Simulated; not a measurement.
# SiC (3C silicon carbide), Si107C111 defect cell: relaxing cell and atoms, relaxing the atoms and phonons, part 3 of 3

Aim: for SiC (3C silicon carbide), Si107C111 defect cell, 3 runs in a chain (relaxing cell and atoms, relaxing the atoms and phonons).

DFT LDA, scalar-relativistic, plane waves, PAW. The steps go on from the part before.

### 4 Phonons

It takes the final geometry of step 3.

Contents of input.yaml:

```yaml
crystal:
  lattice:
    - [12.9870600875, 0.0, 0.0]
    - [0.0, 12.9870600875, 0.0]
    - [0.0, 0.0, 12.9870600875]
  atoms:
    - { symbol: C, position: [0.0, 0.0516924832, 0.0] }
    - { symbol: Si, position: [-0.0011138949, 0.0004019004, 0.3327055669] }
    - { symbol: Si, position: [0.0011138949, 0.0004019004, 0.6672944331] }
    - { symbol: Si, position: [0.0, 0.3351116837, 0.0] }
    - { symbol: Si, position: [-0.0004712663, 0.3346193643, 0.334337461] }
    - { symbol: Si, position: [0.0004712663, 0.3346193643, 0.665662539] }
    - { symbol: Si, position: [0.0, 0.6656869927, 0.0] }
    - { symbol: Si, position: [-0.0002916528, 0.6646065499, 0.3357563293] }
    - { symbol: Si, position: [0.0002916528, 0.6646065499, 0.6642436707] }
    - { symbol: Si, position: [0.3327055669, 0.0004019004, -0.0011138949] }
    - { symbol: Si, position: [0.3312811885, 0.0007641191, 0.3312811885] }
    - { symbol: Si, position: [0.3355656519, 0.0001615196, 0.6644343481] }
    - { symbol: Si, position: [0.334337461, 0.3346193643, -0.0004712663] }
    - { symbol: Si, position: [0.3331163284, 0.3332334924, 0.3331163284] }
    - { symbol: Si, position: [0.3340812067, 0.3336399451, 0.6659187933] }
    - { symbol: Si, position: [0.3357563293, 0.6646065499, -0.0002916528] }
    - { symbol: Si, position: [0.3330284861, 0.6670417096, 0.3330284861] }
    - { symbol: Si, position: [0.3342190675, 0.66668769, 0.6657809325] }
    - { symbol: Si, position: [0.6672944331, 0.0004019004, 0.0011138949] }
    - { symbol: Si, position: [0.6644343481, 0.0001615196, 0.3355656519] }
    - { symbol: Si, position: [0.6687188115, 0.0007641191, 0.6687188115] }
    - { symbol: Si, position: [0.665662539, 0.3346193643, 0.0004712663] }
    - { symbol: Si, position: [0.6659187933, 0.3336399451, 0.3340812067] }
    - { symbol: Si, position: [0.6668836716, 0.3332334924, 0.6668836716] }
    - { symbol: Si, position: [0.6642436707, 0.6646065499, 0.0002916528] }
    - { symbol: Si, position: [0.6657809325, 0.66668769, 0.3342190675] }
    - { symbol: Si, position: [0.6669715139, 0.6670417096, 0.6669715139] }
    - { symbol: Si, position: [-0.002520117, 0.1726993134, 0.1685979343] }
    - { symbol: Si, position: [0.0, 0.1668600982, 0.5] }
    - { symbol: Si, position: [0.002520117, 0.1726993134, 0.8314020657] }
    - { symbol: Si, position: [-0.0002145016, 0.5003672778, 0.1672522152] }
    - { symbol: Si, position: [0.0, 0.4994276757, 0.5] }
    - { symbol: Si, position: [0.0002145016, 0.5003672778, 0.8327477848] }
    - { symbol: Si, position: [-0.0017953481, 0.8264490601, 0.1724712657] }
    - { symbol: Si, position: [0.0, 0.8336760853, 0.5] }
    - { symbol: Si, position: [0.0017953481, 0.8264490601, 0.8275287343] }
    - { symbol: Si, position: [0.3324447912, 0.1670680507, 0.1656515222] }
    - { symbol: Si, position: [0.3332682969, 0.1669353983, 0.4993908612] }
    - { symbol: Si, position: [0.3338805019, 0.1675469291, 0.8325826548] }
    - { symbol: Si, position: [0.3333568699, 0.4999827025, 0.1668246823] }
    - { symbol: Si, position: [0.3335740481, 0.5001378663, 0.4995028535] }
    - { symbol: Si, position: [0.3348147419, 0.5002901351, 0.8325713043] }
    - { symbol: Si, position: [0.3320239231, 0.8343456603, 0.1658719544] }
    - { symbol: Si, position: [0.3334997452, 0.8338242476, 0.4990775304] }
    - { symbol: Si, position: [0.3350836783, 0.8325249724, 0.8320751851] }
    - { symbol: Si, position: [0.6661194981, 0.1675469291, 0.1674173452] }
    - { symbol: Si, position: [0.6667317031, 0.1669353983, 0.5006091388] }
    - { symbol: Si, position: [0.6675552088, 0.1670680507, 0.8343484778] }
    - { symbol: Si, position: [0.6651852581, 0.5002901351, 0.1674286957] }
    - { symbol: Si, position: [0.6664259519, 0.5001378663, 0.5004971465] }
    - { symbol: Si, position: [0.6666431301, 0.4999827025, 0.8331753177] }
    - { symbol: Si, position: [0.6649163217, 0.8325249724, 0.1679248149] }
    - { symbol: Si, position: [0.6665002548, 0.8338242476, 0.5009224696] }
    - { symbol: Si, position: [0.6679760769, 0.8343456603, 0.8341280456] }
    - { symbol: Si, position: [0.1598775764, 0.0020157705, 0.1598775764] }
    - { symbol: Si, position: [0.1664970839, 0.0004273473, 0.4995707854] }
    - { symbol: Si, position: [0.1734625113, 0.0001917817, 0.8265374887] }
    - { symbol: Si, position: [0.1666778339, 0.334149028, 0.1666778339] }
    - { symbol: Si, position: [0.1668960138, 0.3333301058, 0.4993963291] }
    - { symbol: Si, position: [0.1681433611, 0.3360630338, 0.8318566389] }
    - { symbol: Si, position: [0.1666871534, 0.6663616693, 0.1666871534] }
    - { symbol: Si, position: [0.1670087553, 0.6667889723, 0.4990462462] }
    - { symbol: Si, position: [0.1681811449, 0.6645839748, 0.8318188551] }
    - { symbol: Si, position: [0.4995707854, 0.0004273473, 0.1664970839] }
    - { symbol: Si, position: [0.5, 0.0004762324, 0.5] }
    - { symbol: Si, position: [0.5004292146, 0.0004273473, 0.8335029161] }
    - { symbol: Si, position: [0.4993963291, 0.3333301058, 0.1668960138] }
    - { symbol: Si, position: [0.5, 0.3333700304, 0.5] }
    - { symbol: Si, position: [0.5006036709, 0.3333301058, 0.8331039862] }
    - { symbol: Si, position: [0.4990462462, 0.6667889723, 0.1670087553] }
    - { symbol: Si, position: [0.5, 0.6670269796, 0.5] }
    - { symbol: Si, position: [0.5009537538, 0.6667889723, 0.8329912447] }
    - { symbol: Si, position: [0.8265374887, 0.0001917817, 0.1734625113] }
    - { symbol: Si, position: [0.8335029161, 0.0004273473, 0.5004292146] }
    - { symbol: Si, position: [0.8401224236, 0.0020157705, 0.8401224236] }
    - { symbol: Si, position: [0.8318566389, 0.3360630338, 0.1681433611] }
    - { symbol: Si, position: [0.8331039862, 0.3333301058, 0.5006036709] }
    - { symbol: Si, position: [0.8333221661, 0.334149028, 0.8333221661] }
    - { symbol: Si, position: [0.8318188551, 0.6645839748, 0.1681811449] }
    - { symbol: Si, position: [0.8329912447, 0.6667889723, 0.5009537538] }
    - { symbol: Si, position: [0.8333128466, 0.6663616693, 0.8333128466] }
    - { symbol: Si, position: [0.1685979343, 0.1726993134, -0.002520117] }
    - { symbol: Si, position: [0.1656515222, 0.1670680507, 0.3324447912] }
    - { symbol: Si, position: [0.1674173452, 0.1675469291, 0.6661194981] }
    - { symbol: Si, position: [0.1672522152, 0.5003672778, -0.0002145016] }
    - { symbol: Si, position: [0.1668246823, 0.4999827025, 0.3333568699] }
    - { symbol: Si, position: [0.1674286957, 0.5002901351, 0.6651852581] }
    - { symbol: Si, position: [0.1724712657, 0.8264490601, -0.0017953481] }
    - { symbol: Si, position: [0.1658719544, 0.8343456603, 0.3320239231] }
    - { symbol: Si, position: [0.1679248149, 0.8325249724, 0.6649163217] }
    - { symbol: Si, position: [0.5, 0.1668600982, 0.0] }
    - { symbol: Si, position: [0.4993908612, 0.1669353983, 0.3332682969] }
    - { symbol: Si, position: [0.5006091388, 0.1669353983, 0.6667317031] }
    - { symbol: Si, position: [0.5, 0.4994276757, 0.0] }
    - { symbol: Si, position: [0.4995028535, 0.5001378663, 0.3335740481] }
    - { symbol: Si, position: [0.5004971465, 0.5001378663, 0.6664259519] }
    - { symbol: Si, position: [0.5, 0.8336760853, 0.0] }
    - { symbol: Si, position: [0.4990775304, 0.8338242476, 0.3334997452] }
    - { symbol: Si, position: [0.5009224696, 0.8338242476, 0.6665002548] }
    - { symbol: Si, position: [0.8314020657, 0.1726993134, 0.002520117] }
    - { symbol: Si, position: [0.8325826548, 0.1675469291, 0.3338805019] }
    - { symbol: Si, position: [0.8343484778, 0.1670680507, 0.6675552088] }
    - { symbol: Si, position: [0.8327477848, 0.5003672778, 0.0002145016] }
    - { symbol: Si, position: [0.8325713043, 0.5002901351, 0.3348147419] }
    - { symbol: Si, position: [0.8331753177, 0.4999827025, 0.6666431301] }
    - { symbol: Si, position: [0.8275287343, 0.8264490601, 0.0017953481] }
    - { symbol: Si, position: [0.8320751851, 0.8325249724, 0.3350836783] }
    - { symbol: Si, position: [0.8341280456, 0.8343456603, 0.6679760769] }
    - { symbol: C, position: [0.0777088568, 0.0978770073, 0.0777088568] }
    - { symbol: C, position: [0.082805149, 0.0834028692, 0.4160898128] }
    - { symbol: C, position: [0.0844044726, 0.0842252083, 0.750346243] }
    - { symbol: C, position: [0.0835240279, 0.4176522214, 0.0835240279] }
    - { symbol: C, position: [0.0834294462, 0.4170137381, 0.4168444794] }
    - { symbol: C, position: [0.0839321801, 0.4181284865, 0.7487224882] }
    - { symbol: C, position: [0.0827260246, 0.7499518918, 0.0827260246] }
    - { symbol: C, position: [0.0832705653, 0.7505318873, 0.4162799003] }
    - { symbol: C, position: [0.0851483329, 0.7453627901, 0.7456189227] }
    - { symbol: C, position: [0.4160898128, 0.0834028692, 0.082805149] }
    - { symbol: C, position: [0.415770284, 0.0833541407, 0.415770284] }
    - { symbol: C, position: [0.4172052467, 0.083608118, 0.7496908855] }
    - { symbol: C, position: [0.4168444794, 0.4170137381, 0.0834294462] }
    - { symbol: C, position: [0.416540944, 0.4164797211, 0.416540944] }
    - { symbol: C, position: [0.4175405507, 0.4165286587, 0.7494701073] }
    - { symbol: C, position: [0.4162799003, 0.7505318873, 0.0832705653] }
    - { symbol: C, position: [0.4163947671, 0.7501682169, 0.4163947671] }
    - { symbol: C, position: [0.4180215141, 0.7496840946, 0.7490948481] }
    - { symbol: C, position: [0.750346243, 0.0842252083, 0.0844044726] }
    - { symbol: C, position: [0.7496908855, 0.083608118, 0.4172052467] }
    - { symbol: C, position: [0.7538128698, 0.0834895723, 0.7538128698] }
    - { symbol: C, position: [0.7487224882, 0.4181284865, 0.0839321801] }
    - { symbol: C, position: [0.7494701073, 0.4165286587, 0.4175405507] }
    - { symbol: C, position: [0.7499235113, 0.4168683927, 0.7499235113] }
    - { symbol: C, position: [0.7456189227, 0.7453627901, 0.0851483329] }
    - { symbol: C, position: [0.7490948481, 0.7496840946, 0.4180215141] }
    - { symbol: C, position: [0.7505487828, 0.7505980448, 0.7505487828] }
    - { symbol: C, position: [0.0828242482, 0.2524095125, 0.2513662592] }
    - { symbol: C, position: [0.0836274252, 0.2503334752, 0.5829129063] }
    - { symbol: C, position: [0.0852221916, 0.2548844508, 0.9147778084] }
    - { symbol: C, position: [0.0833552703, 0.5834083923, 0.2504224081] }
    - { symbol: C, position: [0.08384055, 0.5826051148, 0.5814310984] }
    - { symbol: C, position: [0.0837719157, 0.5832914818, 0.9162280843] }
    - { symbol: C, position: [0.0807947065, 0.9171379419, 0.2475359187] }
    - { symbol: C, position: [0.0837113296, 0.9168275737, 0.5833643621] }
    - { symbol: C, position: [0.1017254609, 0.9008821123, 0.8982745391] }
    - { symbol: C, position: [0.4159810783, 0.2497175841, 0.2497845049] }
    - { symbol: C, position: [0.4169985326, 0.2497930628, 0.5830014674] }
    - { symbol: C, position: [0.4170870937, 0.2503334752, 0.9163725748] }
    - { symbol: C, position: [0.4161595461, 0.5834632201, 0.2501752864] }
    - { symbol: C, position: [0.4171414283, 0.5832282997, 0.5828585717] }
    - { symbol: C, position: [0.4185689016, 0.5826051148, 0.91615945] }
    - { symbol: C, position: [0.4157166452, 0.917219785, 0.2492905692] }
    - { symbol: C, position: [0.4178520841, 0.9167472473, 0.5821479159] }
    - { symbol: C, position: [0.4166356379, 0.9168275737, 0.9162886704] }
    - { symbol: C, position: [0.7493256326, 0.250984011, 0.2506743674] }
    - { symbol: C, position: [0.7502154951, 0.2497175841, 0.5840189217] }
    - { symbol: C, position: [0.7486337408, 0.2524095125, 0.9171757518] }
    - { symbol: C, position: [0.7485395535, 0.582557934, 0.2514604465] }
    - { symbol: C, position: [0.7498247136, 0.5834632201, 0.5838404539] }
    - { symbol: C, position: [0.7495775919, 0.5834083923, 0.9166447297] }
    - { symbol: C, position: [0.7455820588, 0.9155970794, 0.2544179412] }
    - { symbol: C, position: [0.7507094308, 0.917219785, 0.5842833548] }
    - { symbol: C, position: [0.7524640813, 0.9171379419, 0.9192052935] }
    - { symbol: C, position: [0.2461871302, 0.0834895723, 0.2461871302] }
    - { symbol: C, position: [0.2503091145, 0.083608118, 0.5827947533] }
    - { symbol: C, position: [0.249653757, 0.0842252083, 0.9155955274] }
    - { symbol: C, position: [0.2500764887, 0.4168683927, 0.2500764887] }
    - { symbol: C, position: [0.2505298927, 0.4165286587, 0.5824594493] }
    - { symbol: C, position: [0.2512775118, 0.4181284865, 0.9160678199] }
    - { symbol: C, position: [0.2494512172, 0.7505980448, 0.2494512172] }
    - { symbol: C, position: [0.2509051519, 0.7496840946, 0.5819784859] }
    - { symbol: C, position: [0.2543810773, 0.7453627901, 0.9148516671] }
    - { symbol: C, position: [0.5827947533, 0.083608118, 0.2503091145] }
    - { symbol: C, position: [0.584229716, 0.0833541407, 0.584229716] }
    - { symbol: C, position: [0.5839101872, 0.0834028692, 0.917194851] }
    - { symbol: C, position: [0.5824594493, 0.4165286587, 0.2505298927] }
    - { symbol: C, position: [0.583459056, 0.4164797211, 0.583459056] }
    - { symbol: C, position: [0.5831555206, 0.4170137381, 0.9165705538] }
    - { symbol: C, position: [0.5819784859, 0.7496840946, 0.2509051519] }
    - { symbol: C, position: [0.5836052329, 0.7501682169, 0.5836052329] }
    - { symbol: C, position: [0.5837200997, 0.7505318873, 0.9167294347] }
    - { symbol: C, position: [0.9155955274, 0.0842252083, 0.249653757] }
    - { symbol: C, position: [0.917194851, 0.0834028692, 0.5839101872] }
    - { symbol: C, position: [0.9222911432, 0.0978770073, 0.9222911432] }
    - { symbol: C, position: [0.9160678199, 0.4181284865, 0.2512775118] }
    - { symbol: C, position: [0.9165705538, 0.4170137381, 0.5831555206] }
    - { symbol: C, position: [0.9164759721, 0.4176522214, 0.9164759721] }
    - { symbol: C, position: [0.9148516671, 0.7453627901, 0.2543810773] }
    - { symbol: C, position: [0.9167294347, 0.7505318873, 0.5837200997] }
    - { symbol: C, position: [0.9172739754, 0.7499518918, 0.9172739754] }
    - { symbol: C, position: [0.2513662592, 0.2524095125, 0.0828242482] }
    - { symbol: C, position: [0.2497845049, 0.2497175841, 0.4159810783] }
    - { symbol: C, position: [0.2506743674, 0.250984011, 0.7493256326] }
    - { symbol: C, position: [0.2504224081, 0.5834083923, 0.0833552703] }
    - { symbol: C, position: [0.2501752864, 0.5834632201, 0.4161595461] }
    - { symbol: C, position: [0.2514604465, 0.582557934, 0.7485395535] }
    - { symbol: C, position: [0.2475359187, 0.9171379419, 0.0807947065] }
    - { symbol: C, position: [0.2492905692, 0.917219785, 0.4157166452] }
    - { symbol: C, position: [0.2544179412, 0.9155970794, 0.7455820588] }
    - { symbol: C, position: [0.5829129063, 0.2503334752, 0.0836274252] }
    - { symbol: C, position: [0.5830014674, 0.2497930628, 0.4169985326] }
    - { symbol: C, position: [0.5840189217, 0.2497175841, 0.7502154951] }
    - { symbol: C, position: [0.5814310984, 0.5826051148, 0.08384055] }
    - { symbol: C, position: [0.5828585717, 0.5832282997, 0.4171414283] }
    - { symbol: C, position: [0.5838404539, 0.5834632201, 0.7498247136] }
    - { symbol: C, position: [0.5833643621, 0.9168275737, 0.0837113296] }
    - { symbol: C, position: [0.5821479159, 0.9167472473, 0.4178520841] }
    - { symbol: C, position: [0.5842833548, 0.917219785, 0.7507094308] }
    - { symbol: C, position: [0.9147778084, 0.2548844508, 0.0852221916] }
    - { symbol: C, position: [0.9163725748, 0.2503334752, 0.4170870937] }
    - { symbol: C, position: [0.9171757518, 0.2524095125, 0.7486337408] }
    - { symbol: C, position: [0.9162280843, 0.5832914818, 0.0837719157] }
    - { symbol: C, position: [0.91615945, 0.5826051148, 0.4185689016] }
    - { symbol: C, position: [0.9166447297, 0.5834083923, 0.7495775919] }
    - { symbol: C, position: [0.8982745391, 0.9008821123, 0.1017254609] }
    - { symbol: C, position: [0.9162886704, 0.9168275737, 0.4166356379] }
    - { symbol: C, position: [0.9192052935, 0.9171379419, 0.7524640813] }
    - { symbol: C, position: [0.0351235487, -0.0493820645, -0.0351235487] }
    - { symbol: C, position: [-0.0351235487, -0.0493820645, 0.0351235487] }
scf:
  occupations: { method: fixed }
output:
  eigenvalues: true
hamiltonian:
  xc: lda
kpoints:
  mp_grid: { grid: [1, 1, 1] }
basis:
  ecutwfc: 500
phonons:
  method: fd
  supercell: [1, 1, 1]
  amplitude: 0.015
  eigenvectors: true
  displaced_sites: [0, 27, 29, 33, 35, 54, 56, 72, 74, 81, 87, 99, 105, 108, 143, 182, 213, 216, 217]
```

Command:

```sh
> dft run input.yaml --threads 8 --pin off --max-ram 20480MiB --backend cpu --events-out ev --progress --plain --runs-dir out
```

The program printed (excerpt; [...] marks lines left out):

```text
Warning: RAYON_NUM_THREADS=8 ignored (pool sized by the plan → 8); use --threads N
[...]
Pseudopotentials: kind: paw
Pseudopotential: C, paw, valence charge 4, recommended cutoff 420 eV (normal), C.paw
Pseudopotential: Si, paw, valence charge 4, recommended cutoff 420 eV (normal), Si.paw
Functional definition: SPW92
[...]
Crystal: 218 atoms, lattice volume = 2190.446 Å³
Basis set: ecut = 500 eV, 55515 PW (Γ)
[...]
  transpose residual: 5.4e-3 eV/Å²
  largest component of a force at the reference: 3.0e-3 eV/Å on a named site, 3.3e-3 eV/Å on a site at rest
[...]
  unstable modes among the named sites: 0
[...]
  zero-point energy: 2.162030 eV/cell   skipped modes (ω ≤ 0): 0
  not written: the harmonic force-constant file, the file of eigenvectors (these modes' are written with the force constants), the density of states and the dispersion, which are of every site
```

Run time: 16 min. Hardware: 8 threads of Arm Neoverse V1, shared host; peak memory 4.2 GiB.

### 5 Results

What follows sums up all 3 parts.

| step | system | k mesh | energy (eV) | gap on the mesh (eV) | time |
| --- | --- | --- | --- | --- | --- |
| 2 | SiC (3C silicon carbide) | 6×6×6 | -3408.820 | 1.30 | 6.7 s |
| 3 | Si107C111 defect cell | 1×1×1 | -92150.372 | 1.26 | 6.4 min |

Totals of different systems or levels have different zeros; only balanced differences at one level mean anything.

```
            quantity                                                                      value
relaxed cell, step 2  a = 4.329 Å, b = 4.329 Å, c = 4.329 Å, α = 90.00°, β = 90.00°, γ = 90.00°
local modes (step 4)                      890, 895, 896, 915, 1018, 1036, 1195, 1430, 1979 cm⁻¹
```

What this shows: The modes of step 4 move 19 of the 218 atoms alone, the rest held, so they are local, harmonic estimates and the soft ones are least sound. Against the measured lattice constant a of SiC, 4.3589 Å (powder; quoted in “On-Demand CMOS-Compatible Fabrication of Ultrathin Self-Aligned SiC Nanowire Arrays”, 2018, pmc:6267454), the calculated 4.329 Å is off by -0.7 %. That is the cell relaxed with LDA, without thermal expansion or zero-point motion.

These are semilocal Kohn-Sham gaps, which aren't the measured quantity. Such gaps usually fall short of the measured ones.
